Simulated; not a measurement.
# P: a listed cell, distorted in several ways, part 2 of 2

How do energy, forces, pressure and gap of P change under random distortions, further strains and shifts, swapped elements, distortions that keep the symmetry? Each case is one self-consistent run.

DFT PBE, scalar-relativistic, plane waves, PAW. Earlier steps stand in the parts before.

## Step 7: A random distortion, cell strained

The change: strain xx, yy, zz, yz, xz, xy = +4.3, +2.6, +2.9, +0.7, +0.2, +3.0 %; atoms moved by 0.06 Å root mean square, at most 0.06 Å.

input.yaml

```yaml
crystal:
  lattice:
    - [1.8338821857, 1.0965984846, 3.2292249582]
    - [-1.7644618975, 0.9930549739, 3.2239097246]
    - [-0.0549611665, -2.0233668358, 3.205464693]
  atoms:
    - { symbol: P, position: [0.2061531938, 0.2363202219, 0.2349618334] }
    - { symbol: P, position: [0.7938468062, 0.7636797781, 0.7650381666] }
basis:
  ecutwfc: 420
kpoints:
  mp_grid: { grid: [12, 12, 12] }
hamiltonian:
  xc: pbe
scf:
  occupations: { method: gaussian, width: 0.1 }
output:
  forces: true
  stress: true
  eigenvalues: true
```

The run is started by

```bash
dft run input.yaml --threads 1 --pin off --max-ram 1331MiB --backend cpu --events-out ev --progress --plain --runs-dir out
```

The log of the run, cut to the lines that bear on the results:

```text
Warning: RAYON_NUM_THREADS=1 ignored (pool sized by the plan → 1); use --threads N
[...]
Pseudopotentials: kind: paw
Pseudopotential: P, paw, valence charge 5, recommended cutoff 420 eV (normal), P.paw
Functional definition: PBE
[...]
Crystal: 2 atoms, lattice volume = 35.513 Å³
Basis set: ecut = 420 eV, 697 PW (Γ), exchange–correlation on 54×54×54 points (8 copies of the dense FFT grid, shifted against one another)
Bands: 9, of which v1, the nominal top of the filled ones, is band 5 counted from 1 (4 counted from 0)
Symmetry: 2 space group operations
Space group: P-1 (ITA 2), of the structure as read, at distance tolerance 3.3e-5 Å
k-points: 868 of 1728
[...]
SCF iter   1: F=—  HF=-1511.195102 eV  |F-HF|=—  |Δ(HF+E_count)|=         —  Δρ=2.39e-3  dr2=2.09e-3  ethr=1.77e-3  ⟨swp⟩=6.7  Hψ=68625  notcnv=0
[...]
SCF iter   6: F=-1511.194761 eV  HF=-1511.194761 eV  |F-HF|=2.74e-8  |Δ(HF+E_count)|=   2.25e-8  Δρ=9.57e-6  dr2=4.26e-8  ethr=1.00e-9  ⟨swp⟩=8.1  Hψ=47086  notcnv=0
[...]
SCF converged after 6 iterations
Free energy (F): -1511.194761 eV
[...]
E sigma→0 (E₀):  -1511.194250 eV
Entropy (-TS):   -0.001021 eV (-0.510 meV/atom)
Fermi energy:    8.626376 eV
[...]
--- Forces (eV/Å), atoms counted from 1 ---
  atom   1  P      0.25035843    -0.02072413     0.04902608
  atom   2  P     -0.25035843     0.02072413    -0.04902608
[...]
--- Stress (GPa, compression-positive) ---
       -3.827348      -1.666058       3.109316
       -1.666058      -5.830384      -0.111907
        3.109316      -0.111907      -3.003695
  P = ⅓ Tr σ = -4.2205 GPa (-42.205 kbar)
--- Band table (eV; the first three rows and the last of 868) ---
  k-point 0: bands = ["-6.8572", "4.6097", "5.5848", "5.8759", "6.6768", "9.6158", "10.7293", "12.1745", "14.5820"]
[...]
```

Wall time 33 s (1 thread of an x86-64 CPU, shared host); peak memory 0.57 GiB.

## Step 8: A change within the space group

Against the listed cell: strain xx, yy, zz, yz, xz, xy = -5.6, -5.6, +3.4, +0.0, +0.0, +0.0 %; atoms moved by 0.25 Å root mean square, at most 0.25 Å.

input.yaml

```yaml
crystal:
  lattice:
    - [1.6297921154, 0.9409609166, 3.2373723013]
    - [-1.6297921154, 0.9409609166, 3.2373723013]
    - [0.0, -1.881921833, 3.2373723013]
  atoms:
    - { symbol: P, position: [0.2537070403, 0.2537070403, 0.2537070403] }
    - { symbol: P, position: [0.7462929597, 0.7462929597, 0.7462929597] }
basis:
  ecutwfc: 420
kpoints:
  mp_grid: { grid: [15, 15, 15] }
hamiltonian:
  xc: pbe
scf:
  occupations: { method: gaussian, width: 0.1 }
output:
  forces: true
  stress: true
  eigenvalues: true
```

The run is started by

```bash
dft run input.yaml --threads 1 --pin off --max-ram 1331MiB --backend cpu --events-out ev --progress --plain --runs-dir out
```

The log of the run, cut to the lines that bear on the results:

```text
Warning: RAYON_NUM_THREADS=1 ignored (pool sized by the plan → 1); use --threads N
[...]
[... 3 set-up lines as earlier in the session ...]
[...]
Crystal: 2 atoms, lattice volume = 29.788 Å³
Basis set: ecut = 420 eV, 605 PW (Γ), exchange–correlation on 54×54×54 points (8 copies of the dense FFT grid, shifted against one another)
Bands: 9, of which v1, the nominal top of the filled ones, is band 5 counted from 1 (4 counted from 0)
[... 1 set-up line as earlier in the session ...]
Space group: R-3m (ITA 166), of the structure as read, at distance tolerance 3.1e-5 Å
k-points: 344 of 3375
[...]
SCF iter   1: F=—  HF=-1510.852666 eV  |F-HF|=—  |Δ(HF+E_count)|=         —  Δρ=1.38e-3  dr2=4.98e-4  ethr=1.77e-3  ⟨swp⟩=6.2  Hψ=25647  notcnv=0
[...]
SCF iter   6: F=-1510.852457 eV  HF=-1510.852457 eV  |F-HF|=6.93e-11  |Δ(HF+E_count)|=  3.60e-10  Δρ=7.75e-7  dr2=1.11e-10  ethr=9.71e-11  ⟨swp⟩=3.6  Hψ=16389  notcnv=0
[...]
SCF converged after 6 iterations
Free energy (F): -1510.852457 eV
[...]
E sigma→0 (E₀):  -1510.850470 eV
Entropy (-TS):   -0.003974 eV (-1.987 meV/atom)
Fermi energy:    10.603608 eV
[...]
--- Forces (eV/Å), atoms counted from 1 ---
  atom   1  P      0.00000000     0.00000000     0.61977329
  atom   2  P     -0.00000000    -0.00000000    -0.61977329
[...]
--- Stress (GPa, compression-positive) ---
        7.540250      -0.000000       0.000000
        0.000000       7.540250      -0.000000
        0.000000      -0.000000     -16.845713
  P = ⅓ Tr σ = -0.5884 GPa (-5.884 kbar)
--- Band table (eV; the first three rows and the last of 344) ---
  k-point 0: bands = ["-5.5720", "6.2939", "7.4164", "9.8596", "9.8596", "14.8748", "15.3176", "15.3176", "16.7258"]
[...]
```

It took 12 s on 1 thread of an x86-64 CPU, shared host; peak memory 0.39 GiB.

## Step 9: Random moves and strain, cell strained

The change: strain xx, yy, zz, yz, xz, xy = +3.6, +4.2, +3.5, -0.5, -0.3, -0.2 %; atoms moved by 0.03 Å root mean square, at most 0.03 Å.

input.yaml

```yaml
crystal:
  lattice:
    - [1.7779524863, 1.0192170804, 3.2302541541]
    - [-1.7984058581, 1.0266722132, 3.239158896]
    - [-0.0037703515, -2.0928344937, 3.2496517435]
  atoms:
    - { symbol: P, position: [0.232300709, 0.2209547541, 0.2214990009] }
    - { symbol: P, position: [0.767699291, 0.7790452459, 0.7785009991] }
basis:
  ecutwfc: 420
kpoints:
  mp_grid: { grid: [12, 12, 12] }
hamiltonian:
  xc: pbe
scf:
  occupations: { method: gaussian, width: 0.1 }
output:
  forces: true
  stress: true
  eigenvalues: true
```

The run is started by

```bash
dft run input.yaml --threads 1 --pin off --max-ram 1331MiB --backend cpu --events-out ev --progress --plain --runs-dir out
```

The log of the run, cut to the lines that bear on the results:

```text
Warning: RAYON_NUM_THREADS=1 ignored (pool sized by the plan → 1); use --threads N
[...]
[... 3 set-up lines as earlier in the session ...]
[...]
Crystal: 2 atoms, lattice volume = 36.099 Å³
Basis set: ecut = 420 eV, 707 PW (Γ), exchange–correlation on 54×54×54 points (8 copies of the dense FFT grid, shifted against one another)
Bands: 9, of which v1, the nominal top of the filled ones, is band 5 counted from 1 (4 counted from 0)
[... 2 set-up lines as earlier in the session ...]
k-points: 868 of 1728
[...]
SCF iter   1: F=—  HF=-1511.196864 eV  |F-HF|=—  |Δ(HF+E_count)|=         —  Δρ=2.40e-3  dr2=2.44e-3  ethr=1.77e-3  ⟨swp⟩=6.6  Hψ=67279  notcnv=0
[...]
SCF iter   6: F=-1511.196367 eV  HF=-1511.196367 eV  |F-HF|=1.90e-8  |Δ(HF+E_count)|=   3.09e-8  Δρ=7.81e-6  dr2=2.96e-8  ethr=1.00e-9  ⟨swp⟩=7.7  Hψ=46010  notcnv=0
[...]
SCF converged after 6 iterations
Free energy (F): -1511.196367 eV
[...]
E sigma→0 (E₀):  -1511.195957 eV
Entropy (-TS):   -0.000819 eV (-0.409 meV/atom)
Fermi energy:    8.557963 eV
[...]
--- Forces (eV/Å), atoms counted from 1 ---
  atom   1  P     -0.14597749    -0.04076578    -0.05085667
  atom   2  P      0.14597749     0.04076578     0.05085667
[...]
--- Stress (GPa, compression-positive) ---
       -6.838920      -0.059306      -0.474127
       -0.059306      -6.820386       0.241274
       -0.474127       0.241274      -3.328129
  P = ⅓ Tr σ = -5.6625 GPa (-56.625 kbar)
--- Band table (eV; the first three rows and the last of 868) ---
  k-point 0: bands = ["-6.9063", "4.3233", "5.6614", "5.8742", "5.9873", "9.6483", "10.8156", "11.2335", "14.3907"]
[...]
```

Wall time 32 s (1 thread of an x86-64 CPU, shared host); peak memory 0.58 GiB.

Sizes of the forces (eV/Å): P1 0.16, P2 0.16.

## Step 10: A random distortion, cell strained

The change: strain xx, yy, zz, yz, xz, xy = -0.7, -0.5, -0.1, -1.0, +0.1, +0.2 %; atoms moved by 0.03 Å root mean square, at most 0.03 Å.

input.yaml

```yaml
crystal:
  lattice:
    - [1.7193387804, 0.9633365082, 3.1182195681]
    - [-1.7084001116, 0.9574000136, 3.1140778277]
    - [0.0003281793, -2.014626922, 3.1460391348]
  atoms:
    - { symbol: P, position: [0.2273585605, 0.2353146362, 0.217982829] }
    - { symbol: P, position: [0.7726414395, 0.7646853638, 0.782017171] }
basis:
  ecutwfc: 420
kpoints:
  mp_grid: { grid: [14, 14, 14] }
hamiltonian:
  xc: pbe
scf:
  occupations: { method: gaussian, width: 0.1 }
output:
  forces: true
  stress: true
  eigenvalues: true
  populations: true
```

The run is started by

```bash
dft run input.yaml --threads 1 --pin off --max-ram 1331MiB --backend cpu --events-out ev --progress --plain --runs-dir out
```

The log of the run, cut to the lines that bear on the results:

```text
Warning: RAYON_NUM_THREADS=1 ignored (pool sized by the plan → 1); use --threads N
[...]
[... 3 set-up lines as earlier in the session ...]
[...]
Crystal: 2 atoms, lattice volume = 31.875 Å³
Basis set: ecut = 420 eV, 621 PW (Γ), exchange–correlation on 50×50×50 points (8 copies of the dense FFT grid, shifted against one another)
Bands: 9, of which v1, the nominal top of the filled ones, is band 5 counted from 1 (4 counted from 0)
[... 1 set-up line as earlier in the session ...]
Space group: P-1 (ITA 2), of the structure as read, at distance tolerance 3.2e-5 Å
k-points: 1376 of 2744
[...]
SCF iter   1: F=—  HF=-1511.239725 eV  |F-HF|=—  |Δ(HF+E_count)|=         —  Δρ=2.97e-3  dr2=3.03e-3  ethr=1.77e-3  ⟨swp⟩=6.3  Hψ=109057  notcnv=0
[...]
SCF iter   6: F=-1511.238867 eV  HF=-1511.238867 eV  |F-HF|=1.93e-8  |Δ(HF+E_count)|=   4.15e-8  Δρ=8.82e-6  dr2=3.02e-8  ethr=1.00e-9  ⟨swp⟩=7.5  Hψ=71404  notcnv=0
[...]
SCF converged after 6 iterations
Free energy (F): -1511.238867 eV
[...]
E sigma→0 (E₀):  -1511.238270 eV
Entropy (-TS):   -0.001195 eV (-0.597 meV/atom)
Fermi energy:    10.422157 eV
[...]
--- Forces (eV/Å), atoms counted from 1 ---
  atom   1  P      0.17459149    -0.19315071     0.42154036
  atom   2  P     -0.17459149     0.19315071    -0.42154036
[...]
--- Stress (GPa, compression-positive) ---
        3.260201      -0.370652       0.726255
       -0.370652       4.826745       0.702828
        0.726255       0.702828       2.103334
  P = ⅓ Tr σ = 3.3968 GPa (33.968 kbar)
--- Band table (eV; the first three rows and the last of 1376) ---
  k-point 0: bands = ["-6.2711", "6.8638", "7.1518", "7.4245", "7.5568", "11.6973", "12.7700", "13.2645", "15.9285"]
[...]
--- Löwdin populations: 2 sites ---
  site symbol       q [e]
     0      P      4.9203
     1      P      4.9203
  spilling = 0.015938 (of n_electrons = 10.000000)
```

It took 61 s on 1 thread of an x86-64 CPU, shared host; peak memory 0.67 GiB.

Per atom:

```tsv
atom	Löwdin electrons
P1	4.92
P2	4.92
```

The Löwdin counts miss 0.16 of the 10 electrons, which the atomic orbitals do not span, so they are no charges.

## Step 11: All points side by side

What follows sums up all 2 parts.

| step | case | energy (meV/atom) | pressure (GPa) | largest force (eV/Å) | gap on the mesh (eV) |
| --- | --- | --- | --- | --- | --- |
| 2 | a distortion of lower symmetry | +0.0 | -6.4 | 0.31 | 0.00 |
| 3 | a distortion of lower symmetry | +87.1* | -10.1 | 0.57 | 0.00 |
| 5 | substitution of an element, cell strained: P → As | n/a | 4.9 | 0.48 | 0.00 |
| 6 | a change within the space group | -33.1* | 0.3 | 1.26 | 0.00 |
| 7 | a random distortion, cell strained | -68.7 | -4.2 | 0.26 | 0.00 |
| 8 | a change within the space group | +103.2* | -0.6 | 0.62 | 0.00 |
| 9 | random moves and strain, cell strained | -69.5 | -5.7 | 0.16 | 0.00 |
| 10 | a random distortion, cell strained | -90.7* | 3.4 | 0.50 | 0.00 |

Energies are counted from step 2, with the smearing taken to zero; a star marks another k mesh, which can shift energies by itself, so starred rows don't rank against the others. Other atoms or functionals have another zero of energy (n/a). A gap of 0.00 means none on the mesh at this level.

Among the distorted cells of the listed formula and level the largest force, 1.26 eV/Å, comes in step 6, shared by 2 atoms. The distorted cells of the listed formula and level show no gap on the mesh.
